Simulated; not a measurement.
# C₆H₁₂S: one molecule under many settings, part 2 of 2

Gaussian basis; the settings change from run to run. Earlier steps stand in the parts before.

## Step 7: CAM-B3LYP/aug-cc-pVTZ

This run has a point charge of 1.00 e beside it, D3(BJ) dispersion.

in.yaml

```yaml
crystal:
  periodic: [false, false, false]
  atoms:
    - {symbol: S, position_ang: [-0.316399, -2.426957, 0.822231]}
    - {symbol: C, position_ang: [0.635376, -0.870723, 0.897850]}
    - {symbol: C, position_ang: [1.362422, -0.516357, -0.415796]}
    - {symbol: C, position_ang: [0.726111, 0.667582, -1.144349]}
    - {symbol: C, position_ang: [-0.791704, 0.609694, -1.070502]}
    - {symbol: C, position_ang: [-1.280628, 0.710581, 0.383157]}
    - {symbol: C, position_ang: [-0.203736, 0.301171, 1.387627]}
    - {symbol: H, position_ang: [-1.162887, -2.075268, -0.157696]}
    - {symbol: H, position_ang: [1.375674, -1.118760, 1.662820]}
    - {symbol: H, position_ang: [2.409406, -0.287146, -0.194819]}
    - {symbol: H, position_ang: [1.370699, -1.393049, -1.066922]}
    - {symbol: H, position_ang: [1.062506, 0.679390, -2.184353]}
    - {symbol: H, position_ang: [1.070456, 1.609611, -0.703150]}
    - {symbol: H, position_ang: [-1.236683, 1.403726, -1.675198]}
    - {symbol: H, position_ang: [-1.127383, -0.331298, -1.520811]}
    - {symbol: H, position_ang: [-2.169327, 0.089789, 0.522775]}
    - {symbol: H, position_ang: [-1.591170, 1.735528, 0.603840]}
    - {symbol: H, position_ang: [-0.653723, 0.065612, 2.354044]}
    - {symbol: H, position_ang: [0.478989, 1.142771, 1.555653]}
basis:
  gaussian: {orbitals: aug-cc-pVTZ, point_charges: [{charge: 1.00, position_ang: [5.306, 0.402, -0.548]}]}
hamiltonian: {xc: {name: CAM-B3LYP}, dispersion: d3bj}
```

The run is started by

```sh
$ dft run in.yaml --threads 2 --pin off --events-out ev --progress --plain --max-ram 32768MiB --backend cuda --devices 0, --max-vram 18GiB
```

What it wrote, shortened:

```text
Functional definition: CAM-B3LYP
  name "CAM-B3LYP"
  cite "Yanai, Tew & Handy, Chem. Phys. Lett. 393, 51 (2004) doi:10.1016/j.cplett.2004.06.011"
  cite "Iikura, Tsuneda, Yanai & Hirao, J. Chem. Phys. 115, 3540 (2001) doi:10.1063/1.1383587"
  cite "Becke, Phys. Rev. A 38, 3098 (1988) doi:10.1103/PhysRevA.38.3098"
  cite "Lee, Yang & Parr, Phys. Rev. B 37, 785 (1988) doi:10.1103/PhysRevB.37.785"
  cite "Vosko, Wilk & Nusair, Can. J. Phys. 58, 1200 (1980) doi:10.1139/p80-159"
[...]
  # Exact exchange under (alpha + beta erf(omega r))/r, Becke's under what is left of 1/r.
[...]
2296 factors; their error is unknown
953 factors; integrals over basis functions are off by at most 2.7e-5 eV
[...]
mean field -17252.72672086 eV, -634.0260126733 hartree, gradient 7.3e-5 eV, S^2 0.000000; 0 other end points of the search recorded, 0 dependent functions left out
reference -17252.72690924 eV, -634.0260195961 hartree; 32, 32 occupied and 570, 570 virtual orbitals, 2296 factors
Total energy: -17253.15692279 eV, -634.0418223027 hartree
```

It took 4.8 s on 1 × H100 (card shared with other runs) with 2 threads of AMD EPYC 7R13, shared host; peak host memory 1.2 GiB.

## Step 8: LC-wPBE/6-31++G**

Set apart from the defaults: multiplicity 3, the search for lower states set to light.

Changes to in.yaml since step 7:

```diff
@@ -23,3 +23,6 @@
 basis:
-  gaussian: {orbitals: aug-cc-pVTZ, point_charges: [{charge: 1.00, position_ang: [5.306, 0.402, -0.548]}]}
-hamiltonian: {xc: {name: CAM-B3LYP}, dispersion: d3bj}
+  gaussian: {orbitals: "6-31++G**"}
+magnetization: {spin_polarized: true, initial_magnetization: 2}
+hamiltonian: {xc: {name: LC-wPBE}}
+scf: {lower_state_search: light}
+output: {forces: true}
```

The run is started by

```sh
$ dft run in.yaml --threads 2 --pin off --events-out ev --progress --plain --max-ram 32768MiB --backend cpu
```

What it wrote, shortened:

```text
Functional definition: LC-wPBE
  name "LC-wPBE"
  cite "Vydrov & Scuseria, J. Chem. Phys. 125, 234109 (2006) doi:10.1063/1.2409292"
  cite "Heyd & Scuseria, J. Chem. Phys. 120, 7274 (2004) doi:10.1063/1.1668634"
  cite "Ernzerhof & Perdew, J. Chem. Phys. 109, 3313 (1998) doi:10.1063/1.476928"
  cite "Perdew, Burke & Ernzerhof, Phys. Rev. Lett. 77, 3865 (1996) doi:10.1103/PhysRevLett.77.3865"
  parent pbe
[...]
2151 factors; their error is unknown
763 factors; integrals over basis functions are off by at most 2.1e-5 eV
[...]
mean field -17241.29402578 eV, -633.6058688786 hartree, gradient 1.7e-5 eV, S^2 2.007925; 2 other end points of the search recorded, 0 dependent functions left out
[...]
reference -17241.29402580 eV, -633.6058688794 hartree; 33, 31 occupied and 176, 178 virtual orbitals, 2151 factors
Total energy: -17241.29402580 eV, -633.6058688794 hartree
[...]
Atom 9 at     2.409406    -0.287146    -0.194819 Å, force    -0.014207    -0.102811     0.055353 eV/Å
Atom 10 at     1.370699    -1.393049    -1.066922 Å, force     0.039812    -0.111721    -0.241036 eV/Å
Atom 11 at     1.062506     0.679390    -2.184353 Å, force    -0.004690    -0.008084    -0.061367 eV/Å
Atom 12 at     1.070456     1.609611    -0.703150 Å, force     0.063620     0.005199     0.019424 eV/Å
Atom 13 at    -1.236683     1.403726    -1.675198 Å, force     0.001929     0.081768    -0.010032 eV/Å
Atom 14 at    -1.127383    -0.331298    -1.520811 Å, force    -0.026479    -0.098219     0.071900 eV/Å
Atom 15 at    -2.169327     0.089789     0.522775 Å, force    -0.065773    -0.038649    -0.053331 eV/Å
Atom 16 at    -1.591170     1.735528     0.603840 Å, force     0.002142     0.047711     0.017988 eV/Å
Atom 17 at    -0.653723     0.065612     2.354044 Å, force    -0.034986    -0.006499     0.167483 eV/Å
Atom 18 at     0.478989     1.142771     1.555653 Å, force     0.017762    -0.082945     0.082918 eV/Å
Dipole moment:     0.151459     0.401595    -0.032287 e Å
```

Run time: 31 s. Hardware: 2 threads of AMD EPYC 7R13, shared host; peak memory 1.3 GiB.

Largest force 5.074 eV/Å, dipole 2.07 D, ⟨S²⟩ 2.008.

## Step 9: B3LYP5/cc-pVDZ

Options: charge -1, multiplicity 2, atoms shaken by 0.03 Å, a point charge of 2.00 e beside it.

in.yaml

```yaml
crystal:
  periodic: [false, false, false]
  atoms:
    - {symbol: S, position_ang: [-0.369462, -2.428333, 0.814501]}
    - {symbol: C, position_ang: [0.609367, -0.820610, 0.875269]}
    - {symbol: C, position_ang: [1.355469, -0.543091, -0.350097]}
    - {symbol: C, position_ang: [0.680998, 0.674588, -1.132633]}
    - {symbol: C, position_ang: [-0.731190, 0.689570, -1.023577]}
    - {symbol: C, position_ang: [-1.265715, 0.690191, 0.397626]}
    - {symbol: C, position_ang: [-0.238301, 0.309829, 1.403063]}
    - {symbol: H, position_ang: [-1.180495, -2.069490, -0.128440]}
    - {symbol: H, position_ang: [1.347197, -1.117671, 1.651136]}
    - {symbol: H, position_ang: [2.449282, -0.247409, -0.170536]}
    - {symbol: H, position_ang: [1.376672, -1.385981, -1.079175]}
    - {symbol: H, position_ang: [1.086085, 0.689409, -2.256034]}
    - {symbol: H, position_ang: [1.055039, 1.577620, -0.665371]}
    - {symbol: H, position_ang: [-1.224853, 1.436898, -1.694988]}
    - {symbol: H, position_ang: [-1.079611, -0.340854, -1.519668]}
    - {symbol: H, position_ang: [-2.204383, 0.059036, 0.490689]}
    - {symbol: H, position_ang: [-1.619789, 1.753559, 0.587503]}
    - {symbol: H, position_ang: [-0.636900, 0.065064, 2.292301]}
    - {symbol: H, position_ang: [0.511824, 1.122234, 1.544490]}
basis:
  gaussian: {orbitals: cc-pVDZ, point_charges: [{charge: 2.00, position_ang: [6.675, -0.024, -0.945]}]}
total_charge: -1
magnetization: {spin_polarized: true, initial_magnetization: 1}
hamiltonian: {xc: {name: B3LYP5}}
output: {forces: true}
```

The command is unchanged.

What it wrote, shortened:

```text
Functional definition: B3LYP5
  name "B3LYP5"
  cite "Stephens, Devlin, Chabalowski & Frisch, J. Phys. Chem. 98, 11623 (1994) doi:10.1021/j100096a001"
  cite "Becke, Phys. Rev. A 38, 3098 (1988) doi:10.1103/PhysRevA.38.3098"
  cite "Lee, Yang & Parr, Phys. Rev. B 37, 785 (1988) doi:10.1103/PhysRevB.37.785"
  cite "Vosko, Wilk & Nusair, Can. J. Phys. 58, 1200 (1980) doi:10.1139/p80-159"
[...]
1497 factors; integrals over basis functions are off by at most 1.1e-3 eV
[...]
mean field -17249.24847123 eV, -633.8981893572 hartree, gradient 2.2e-5 eV, S^2 0.750953; 3 other end points of the search recorded, 0 dependent functions left out
[...]
reference -17249.24877494 eV, -633.8982005182 hartree; 33, 32 occupied and 129, 130 virtual orbitals, 1497 factors
Total energy: -17249.24877494 eV, -633.8982005182 hartree
[...]
Atom 9 at     2.449282    -0.247409    -0.170536 Å, force     1.641096     0.089048     0.043705 eV/Å
Atom 10 at     1.376672    -1.385981    -1.079175 Å, force    -0.010303     0.008526     0.503041 eV/Å
Atom 11 at     1.086085     0.689409    -2.256034 Å, force    -0.665091    -0.003601     1.806241 eV/Å
Atom 12 at     1.055039     1.577620    -0.665371 Å, force     0.803477     1.045432     0.223444 eV/Å
Atom 13 at    -1.224853     1.436898    -1.694988 Å, force     0.118940     0.112567     0.470036 eV/Å
Atom 14 at    -1.079611    -0.340854    -1.519668 Å, force     0.286878     1.693280     0.675603 eV/Å
Atom 15 at    -2.204383     0.059036     0.490689 Å, force     0.873926     0.452420    -0.104457 eV/Å
Atom 16 at    -1.619789     1.753559     0.587503 Å, force     0.146100    -0.736206     0.194997 eV/Å
Atom 17 at    -0.636900     0.065064     2.292301 Å, force    -1.644177    -0.898891     3.731748 eV/Å
Atom 18 at     0.511824     1.122234     1.544490 Å, force    -0.279212     0.244993     0.194483 eV/Å
Dipole moment:    -2.022252    -0.053893     0.183012 e Å
```

Run time: 16 s. Hardware: 2 threads of AMD EPYC 7R13, shared host; peak memory 0.72 GiB.

Largest force 5.741 eV/Å, ⟨S²⟩ 0.751.

## Step 10: PBE-QIDH/pcseg-2

Options: atoms shaken by 0.08 Å.

in.yaml

```yaml
crystal:
  periodic: [false, false, false]
  atoms:
    - {symbol: S, position_ang: [-0.232852, -2.463951, 0.696203]}
    - {symbol: C, position_ang: [0.638593, -0.783718, 0.941764]}
    - {symbol: C, position_ang: [1.401983, -0.453895, -0.371851]}
    - {symbol: C, position_ang: [0.720649, 0.849631, -1.140766]}
    - {symbol: C, position_ang: [-0.816187, 0.704407, -1.046246]}
    - {symbol: C, position_ang: [-1.267821, 0.612439, 0.382244]}
    - {symbol: C, position_ang: [-0.174647, 0.176470, 1.429798]}
    - {symbol: H, position_ang: [-1.235083, -2.078806, -0.205014]}
    - {symbol: H, position_ang: [1.508334, -1.185349, 1.542701]}
    - {symbol: H, position_ang: [2.340051, -0.359786, -0.120968]}
    - {symbol: H, position_ang: [1.391984, -1.432219, -1.148766]}
    - {symbol: H, position_ang: [0.996752, 0.651866, -2.169310]}
    - {symbol: H, position_ang: [1.156966, 1.648677, -0.719788]}
    - {symbol: H, position_ang: [-1.145041, 1.480553, -1.708313]}
    - {symbol: H, position_ang: [-1.115229, -0.394385, -1.502151]}
    - {symbol: H, position_ang: [-2.212327, -0.001692, 0.532782]}
    - {symbol: H, position_ang: [-1.518464, 1.602683, 0.524202]}
    - {symbol: H, position_ang: [-0.822296, -0.013007, 2.400545]}
    - {symbol: H, position_ang: [0.543589, 1.149512, 1.472134]}
basis:
  gaussian: {orbitals: pcseg-2}
hamiltonian: {xc: {name: PBE-QIDH}}
```

The run is started by

```sh
$ dft run in.yaml --threads 2 --pin off --events-out ev --progress --plain --max-ram 32768MiB --backend cuda --devices 0, --max-vram 18GiB
```

What it wrote, shortened:

```text
Functional definition: PBE-QIDH
  name "PBE-QIDH"
  cite "Brémond, Sancho-García, Pérez-Jiménez & Adamo, J. Chem. Phys. 141, 031101 (2014) doi:10.1063/1.4890314"
  cite "Perdew, Burke & Ernzerhof, Phys. Rev. Lett. 77, 3865 (1996) doi:10.1103/PhysRevLett.77.3865"
[...]
2223 factors; integrals over basis functions are off by at most 1.4e-3 eV
[...]
mean field -17225.57666781 eV, -633.0282666266 hartree, gradient 1.5e-6 eV, S^2 0.000000; 0 other end points of the search recorded, 0 dependent functions left out
11 core orbitals not correlated: weight in the atoms' cores, before any rotation towards them, 1.000 or more for the frozen orbitals, at most 0.000 for the correlated occupied ones
reference -17225.57668583 eV, -633.0282672891 hartree; 21, 21 occupied and 350, 350 virtual orbitals, 2223 factors
second order -37.24920475 eV of doubles, -0.00000000 eV of singles
Total energy: -17237.99308742 eV, -633.4845616312 hartree
```

Run time: 6.5 s. Hardware: 1 × H100 (card shared with other runs) with 2 threads of AMD EPYC 7R13, shared host; peak host memory 1.9 GiB.

## Step 11: The runs in one table

```tsv
level	charge	multiplicity	geometry	functions	energy (eV)	time
PBE-QIDH/6-31G	-1	2	relaxed	91	-17225.717	17 s
r2SCAN50/cc-pVDZ	0	1	relaxed	162	-17248.565	10 s
r2SCAN0/aug-cc-pVDZ	0	1	relaxed	273	-17249.084	5.5 s
B97/def2-mTZVPP	-1	2	relaxed	201	-17248.976	5 min
B3LYP5/STO-3G	0	1	relaxed	51	-17050.798	3.1 s
CAM-B3LYP/aug-cc-pVTZ	0	1	relaxed, point charge	602	-17253.157	4.8 s
LC-wPBE/6-31++G**	0	3	relaxed	209	-17241.294	31 s
B3LYP5/cc-pVDZ	-1	2	shaken, point charge	162	-17249.249	16 s
PBE-QIDH/pcseg-2	0	1	shaken	382	-17237.993	6.5 s
```

## Step 12: Outcome

This closing draws on all 2 parts.

```
                                         quantity                   value
                                             runs                       9
                                         quickest    B3LYP5/STO-3G, 3.1 s
                                          slowest  B97/def2-mTZVPP, 5 min
spread of total energies, same state and geometry                198.3 eV
```

In words: B97/def2-mTZVPP took 96 times as long as B3LYP5/STO-3G. The jobs differ in tasks and options as well as level. The totals spread over 198 eV; they can't be compared across methods or bases. At the PBE0-D4/def2-TZVP geometry and in the same state, the sound runs without point charges leave forces up to 0.30 eV/Å (r2SCAN0/aug-cc-pVDZ).
